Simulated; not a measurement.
# Hf3ZrTe8: further runs on a relaxed guess, part 3 of 3

Aim: for this structure of Hf3ZrTe8, see whether it has a gap, which orbitals make up the states near it and how charge is shared, tighten the relaxation and test it by its phonons.

DFT PBE, scalar-relativistic, plane waves, PAW. Earlier steps stand in the parts before.

## Step 5: Phonons on a q mesh

input.yaml reads:

```yaml
crystal:
  lattice:
    - [9.9271925931, 0.0, 0.0354084104]
    - [0.0, 3.9655435832, 0.0]
    - [-0.4467935063, 0.0, 9.9140232115]
  atoms:
    - { symbol: Zr, position: [0.5, 0.5, 0.5] }
    - { symbol: Hf, position: [0.7490594891, 0.0, 0.7491419231] }
    - { symbol: Hf, position: [0.0, 0.5, 0.0] }
    - { symbol: Hf, position: [0.2509405109, 0.0, 0.2508580769] }
    - { symbol: Te, position: [0.7926589867, 0.0, 0.0407310484] }
    - { symbol: Te, position: [0.0427836362, 0.5, 0.2906990797] }
    - { symbol: Te, position: [0.2899629199, 0.0, 0.5411529632] }
    - { symbol: Te, position: [0.5425862482, 0.5, 0.7927385519] }
    - { symbol: Te, position: [0.4574137518, 0.5, 0.2072614481] }
    - { symbol: Te, position: [0.7100370801, 0.0, 0.4588470368] }
    - { symbol: Te, position: [0.9572163638, 0.5, 0.7093009203] }
    - { symbol: Te, position: [0.2073410133, 0.0, 0.9592689516] }
basis:
  ecutwfc: 420
kpoints:
  mp_grid: { grid: [4, 10, 4] }
hamiltonian:
  xc: pbe
scf:
  occupations: { method: fermi_dirac, width: 0.15 }
output:
  eigenvalues: true
phonons:
  method: dfpt
  qmesh: [1, 2, 1]
  temperatures: { t_max: 1000, t_step: 100 }
  qpath:
    path:
      - [0.0, 0.0, 0.0]
      - [0.0, -0.5, 0.0]
      - [0.5, -0.5, 0.0]
      - [0.5, 0.0, 0.0]
      - [0.0, 0.0, 0.0]
      - [0.5, 0.0, -0.5]
      - [0.5, -0.5, -0.5]
      - [0.0, -0.5, 0.0]
      - [0.0, -0.5, -0.5]
      - [0.0, 0.0, -0.5]
      - [0.0, 0.0, 0.0]
    npoints: 8
```

The run is started by

```bash
$ dft run input.yaml --threads 4 --pin off --max-ram 8192MiB --backend cpu --events-out ev --progress --plain --runs-dir out
```

Log:

```text
Warning: RAYON_NUM_THREADS=4 ignored (pool sized by the plan → 4); use --threads N
band count auto-derived: 134 (N_el = 218.0; filled up to band 109; 131 by the electrons, moments and atoms)
Engine: dft, x86_64-unknown-linux-gnu
Pseudopotentials: kind: paw
Pseudopotential: Zr, paw, valence charge 12, recommended cutoff 420 eV (normal), Zr.paw
Pseudopotential: Hf, paw, valence charge 26, recommended cutoff 420 eV (normal), Hf.paw
Pseudopotential: Te, paw, valence charge 16, recommended cutoff 420 eV (normal), Te.paw
Functional definition: PBE
  parameter kappa = 0.804
  parameter beta = 0.06672455060314922
  exchange = pbe_x(kappa = kappa, mu = beta*pi^2/3)
  correlation = pbe_c(beta = beta)
Crystal: 12 atoms, lattice volume = 390.345 Å³
Basis set: ecut = 420 eV, 7625 PW (Γ), exchange–correlation on 144×54×144 points (8 copies of the dense FFT grid, shifted against one another)
Bands: 134, of which v1, the nominal top of the filled ones, is band 109 counted from 1 (108 counted from 0)
Symmetry: 4 space group operations
k-points: 60 of 160
Non-local potential: Zr, projectors of the file, l = 0: 3, l = 1: 2, l = 2: 2, l = 3: 2
Non-local potential: Hf, projectors of the file, l = 0: 3, l = 1: 2, l = 2: 2, l = 3: 3
Non-local potential: Te, projectors of the file, l = 0: 2, l = 1: 2, l = 2: 2, l = 3: 2
PAW form: soft (Blöchl's): semilocal exchange-correlation on the pseudo side does not see the compensation charge
PAW one-centre angular grid: Zr, 590 points (default); XC on 64 Gauss nodes
PAW one-centre angular grid: Hf, 590 points (default); XC on 64 Gauss nodes
PAW one-centre angular grid: Te, 590 points (default); XC on 64 Gauss nodes
Initial density: superposition of atomic densities (neutral atoms: chi_scale 0, normalization atom), corrected by the library's trained network
Initial wavefunctions: pseudopotential atomic-orbital guess
Functional: x = pbe(κ = 0.804, μ = 0.2195149727645171), c = pbe(β = 0.06672455060314922)
SCF iter   1: F=—  HF=-107197.812084 eV  |F-HF|=—  |Δ(HF+E_count)|=         —  Δρ=1.58e-3  dr2=1.56e-2  ethr=1.77e-3  ⟨swp⟩=6.2  Hψ=28825  notcnv=0  defer=5
preconditioner: auto → LDOS  [metal: Δε(μ)=0.013 eV  Ē_g=10.871 eV  σ=0.150 eV  W_gap=0.02  n_scr=102 (ndim 8)  ℏωp=19.4 eV  f_vac=0.100  D(μ)=3.19/eV (n_scr^D=8)  β→1.0]
SCF iter   2: F=—  HF=-107197.814516 eV  |F-HF|=—  |Δ(HF+E_count)|=   2.43e-3  Δρ=7.28e-4  dr2=7.16e-3  ethr=7.16e-6  ⟨swp⟩=2.0  Hψ=15751  notcnv=0  defer=8
SCF iter   3: F=—  HF=-107197.813274 eV  |F-HF|=—  |Δ(HF+E_count)|=   1.24e-3  Δρ=3.20e-4  dr2=1.03e-3  ethr=3.29e-6  ⟨swp⟩=2.0  Hψ=14273  notcnv=0  defer=8
SCF iter   4: F=—  HF=-107197.813091 eV  |F-HF|=—  |Δ(HF+E_count)|=   1.82e-4  Δρ=7.06e-5  dr2=4.11e-5  ethr=4.73e-7  ⟨swp⟩=2.0  Hψ=13633  notcnv=0  defer=8
SCF iter   5: F=—  HF=-107197.813092 eV  |F-HF|=—  |Δ(HF+E_count)|=   1.31e-6  Δρ=1.97e-5  dr2=5.77e-6  ethr=1.89e-8  ⟨swp⟩=3.0  Hψ=16128  notcnv=0  defer=8
SCF iter   6: F=—  HF=-107197.813346 eV  |F-HF|=—  |Δ(HF+E_count)|=   2.54e-4  Δρ=6.37e-6  dr2=2.49e-7  ethr=2.65e-9  ⟨swp⟩=2.0  Hψ=9357  notcnv=0  defer=8
SCF iter   7: F=—  HF=-107197.813346 eV  |F-HF|=—  |Δ(HF+E_count)|=   4.62e-8  Δρ=2.30e-6  dr2=3.70e-8  ethr=1.14e-10  ⟨swp⟩=2.0  Hψ=14193  notcnv=0  defer=8
SCF iter   8: F=—  HF=-107197.813346 eV  |F-HF|=—  |Δ(HF+E_count)|=   1.29e-8  Δρ=6.34e-7  dr2=2.44e-9  ethr=1.70e-11  ⟨swp⟩=3.0  Hψ=16119  notcnv=0  defer=8
SCF iter   9: F=—  HF=-107197.813346 eV  |F-HF|=—  |Δ(HF+E_count)|=  5.82e-10  Δρ=2.42e-7  dr2=1.81e-10  ethr=1.12e-12  ⟨swp⟩=2.0  Hψ=13564  notcnv=0  defer=8
SCF iter  10: F=—  HF=-107197.813346 eV  |F-HF|=—  |Δ(HF+E_count)|=  7.28e-11  Δρ=5.73e-8  dr2=1.05e-11  ethr=1.00e-12  ⟨swp⟩=1.0  Hψ=7948  notcnv=0  defer=8
SCF iter  11: F=-107197.813346 eV  HF=-107197.813346 eV  |F-HF|=2.91e-11  |Δ(HF+E_count)|=  1.46e-11  Δρ=2.66e-8  dr2=2.73e-12  ethr=1.00e-12  ⟨swp⟩=11.5  Hψ=37478  notcnv=0
SCF 1 converged in 11 iterations: F = -107197.813346 eV  dr2 = 2.73e-12
phonons: the bands overlap, so this run is a metal and interpolates without the dipole-dipole term. If the crystal is really an insulator or semiconductor, its LO-TO splitting is missing
NSCF: frozen V_eff on 60 k-points
WARN: eigensolver did not converge (k=50): 1 band(s) unlocked after 20 sweeps at ethr=4.12e-12 eV (storage-precision floor; scheduled 1.00e-12 eV) (lowest unlocked band 133, counted from 0; max residual 6.35e-6 eV among the unlocked bands, 6.35e-6 eV over every band; other slots of this pass that fall short are told together in one closing line; warning suppressed until the next SCF loop or pass starts)
NSCF: frozen V_eff on 60 k-points
DFPT response loops at q = (0, 0, 0) (fractional): preconditioner auto → Kerker (q_TF=auto, 2.476 Å⁻¹) (partly filled bands, converged f_vac=0.099); β = 1.00, the filter's whole step (`scf.mixing.beta` (0.50) is not read by the response loops under this deck's `scf.mixing.preconditioner`; to damp them name `kerker` or `kerker_dos`, under which they read `scf.mixing.beta`, and type it under 1.00, their step now; both keys bind the ground state too); Broyden in place of MSR1
the response loops of the zone centre start from zero, take more passes and end by a threshold: the memory limit or budget leaves too little room for the subspace of the ground state's own states beside the solves, or none could be made (phonons.method)
```

Wall time 64 min (4 threads of Intel Xeon at 2.50GHz (Skylake/Cascade Lake), shared host).

The run hit its time limit, so its numbers aren't used.

## Step 6: Zone-centre modes

Changes to input.yaml since step 5:

```diff
@@ -30,17 +30 @@
   method: dfpt
-  qmesh: [1, 2, 1]
-  temperatures: { t_max: 1000, t_step: 100 }
-  qpath:
-    path:
-      - [0.0, 0.0, 0.0]
-      - [0.0, -0.5, 0.0]
-      - [0.5, -0.5, 0.0]
-      - [0.5, 0.0, 0.0]
-      - [0.0, 0.0, 0.0]
-      - [0.5, 0.0, -0.5]
-      - [0.5, -0.5, -0.5]
-      - [0.0, -0.5, 0.0]
-      - [0.0, -0.5, -0.5]
-      - [0.0, 0.0, -0.5]
-      - [0.0, 0.0, 0.0]
-    npoints: 8
```

The run is started by

```bash
$ dft run input.yaml --threads 4 --pin off --max-ram 8192MiB --backend cpu --events-out ev --progress --plain --runs-dir out
```

Log:

```text
Warning: RAYON_NUM_THREADS=4 ignored (pool sized by the plan → 4); use --threads N
band count auto-derived: 134 (N_el = 218.0; filled up to band 109; 131 by the electrons, moments and atoms)
zone centre: on kpoints.mp_grid the ground state, and the responses unless they are solved on pairs of k-points, stand on 60 of the mesh's 160 k-points, reduced under 2 symmetry operations, with k and −k counted as one. Each operation leaves every solved displacement unchanged or reverses it
[... 10 set-up lines as earlier in the session ...]
Crystal: 12 atoms, lattice volume = 390.345 Å³
Basis set: ecut = 420 eV, 7625 PW (Γ), exchange–correlation on 144×54×144 points (8 copies of the dense FFT grid, shifted against one another)
Bands: 134, of which v1, the nominal top of the filled ones, is band 109 counted from 1 (108 counted from 0)
[... 1 set-up line as earlier in the session ...]
k-points: 60 of 160 (irreducible under 2 space group operations, time reversal used)
[... 10 set-up lines as earlier in the session ...]
SCF iter   1: F=—  HF=-107197.812084 eV  |F-HF|=—  |Δ(HF+E_count)|=         —  Δρ=1.58e-3  dr2=1.56e-2  ethr=1.77e-3  ⟨swp⟩=6.2  Hψ=28825  notcnv=0  defer=5
preconditioner: auto → LDOS  [metal: Δε(μ)=0.013 eV  Ē_g=10.871 eV  σ=0.150 eV  W_gap=0.02  n_scr=102 (ndim 8)  ℏωp=19.4 eV  f_vac=0.100  D(μ)=3.19/eV (n_scr^D=8)  β→1.0]
SCF iter   2: F=—  HF=-107197.814516 eV  |F-HF|=—  |Δ(HF+E_count)|=   2.43e-3  Δρ=7.28e-4  dr2=7.16e-3  ethr=7.16e-6  ⟨swp⟩=2.0  Hψ=15751  notcnv=0  defer=8
SCF iter   3: F=—  HF=-107197.813274 eV  |F-HF|=—  |Δ(HF+E_count)|=   1.24e-3  Δρ=3.20e-4  dr2=1.03e-3  ethr=3.29e-6  ⟨swp⟩=2.0  Hψ=14273  notcnv=0  defer=8
SCF iter   4: F=—  HF=-107197.813091 eV  |F-HF|=—  |Δ(HF+E_count)|=   1.82e-4  Δρ=7.06e-5  dr2=4.11e-5  ethr=4.73e-7  ⟨swp⟩=2.0  Hψ=13633  notcnv=0  defer=8
SCF iter   5: F=—  HF=-107197.813092 eV  |F-HF|=—  |Δ(HF+E_count)|=   1.31e-6  Δρ=1.97e-5  dr2=5.77e-6  ethr=1.89e-8  ⟨swp⟩=3.0  Hψ=16128  notcnv=0  defer=8
SCF iter   6: F=—  HF=-107197.813346 eV  |F-HF|=—  |Δ(HF+E_count)|=   2.54e-4  Δρ=6.37e-6  dr2=2.49e-7  ethr=2.65e-9  ⟨swp⟩=2.0  Hψ=9357  notcnv=0  defer=8
SCF iter   7: F=—  HF=-107197.813346 eV  |F-HF|=—  |Δ(HF+E_count)|=   4.62e-8  Δρ=2.30e-6  dr2=3.70e-8  ethr=1.14e-10  ⟨swp⟩=2.0  Hψ=14193  notcnv=0  defer=8
SCF iter   8: F=—  HF=-107197.813346 eV  |F-HF|=—  |Δ(HF+E_count)|=   1.29e-8  Δρ=6.34e-7  dr2=2.44e-9  ethr=1.70e-11  ⟨swp⟩=3.0  Hψ=16119  notcnv=0  defer=8
SCF iter   9: F=—  HF=-107197.813346 eV  |F-HF|=—  |Δ(HF+E_count)|=  5.82e-10  Δρ=2.42e-7  dr2=1.81e-10  ethr=1.12e-12  ⟨swp⟩=2.0  Hψ=13564  notcnv=0  defer=8
SCF iter  10: F=—  HF=-107197.813346 eV  |F-HF|=—  |Δ(HF+E_count)|=  7.28e-11  Δρ=5.73e-8  dr2=1.05e-11  ethr=1.00e-12  ⟨swp⟩=1.0  Hψ=7948  notcnv=0  defer=8
SCF iter  11: F=-107197.813346 eV  HF=-107197.813346 eV  |F-HF|=2.91e-11  |Δ(HF+E_count)|=  1.46e-11  Δρ=2.66e-8  dr2=2.73e-12  ethr=1.00e-12  ⟨swp⟩=11.5  Hψ=37478  notcnv=0
SCF 1 converged in 11 iterations: F = -107197.813346 eV  dr2 = 2.73e-12
DFPT response loops at Γ: preconditioner auto → Kerker (q_TF=auto, 2.476 Å⁻¹) (partly filled bands, converged f_vac=0.099); β = 1.00, the filter's whole step (`scf.mixing.beta` (0.50) is not read by the response loops under this deck's `scf.mixing.preconditioner`; to damp them name `kerker` or `kerker_dos`, under which they read `scf.mixing.beta`, and type it under 1.00, their step now; both keys bind the ground state too); Broyden in place of MSR1
the run's response loops start from zero, take more passes and end by a threshold: the memory limit or budget leaves too little room for the subspace of the ground state's own states beside the solves, or none could be made (phonons.method)
```

It took 21 min on 4 threads of Intel Xeon at 2.50GHz (Skylake/Cascade Lake), shared host.

It was stopped at the time limit.

## Step 7: What came out

This closing draws on all 3 parts.

| quantity | value |
| --- | --- |
| gap | none (metal) |
| states at the Fermi level | 1.86 per eV per cell |

What this shows: It comes out metallic. Of the projected weight within 0.25 eV of the Fermi level, the largest part is Hf 5d (38 %) and Te 5p (38 %). Spin-orbit coupling is left out, which matters for the bands of Hf, Te.
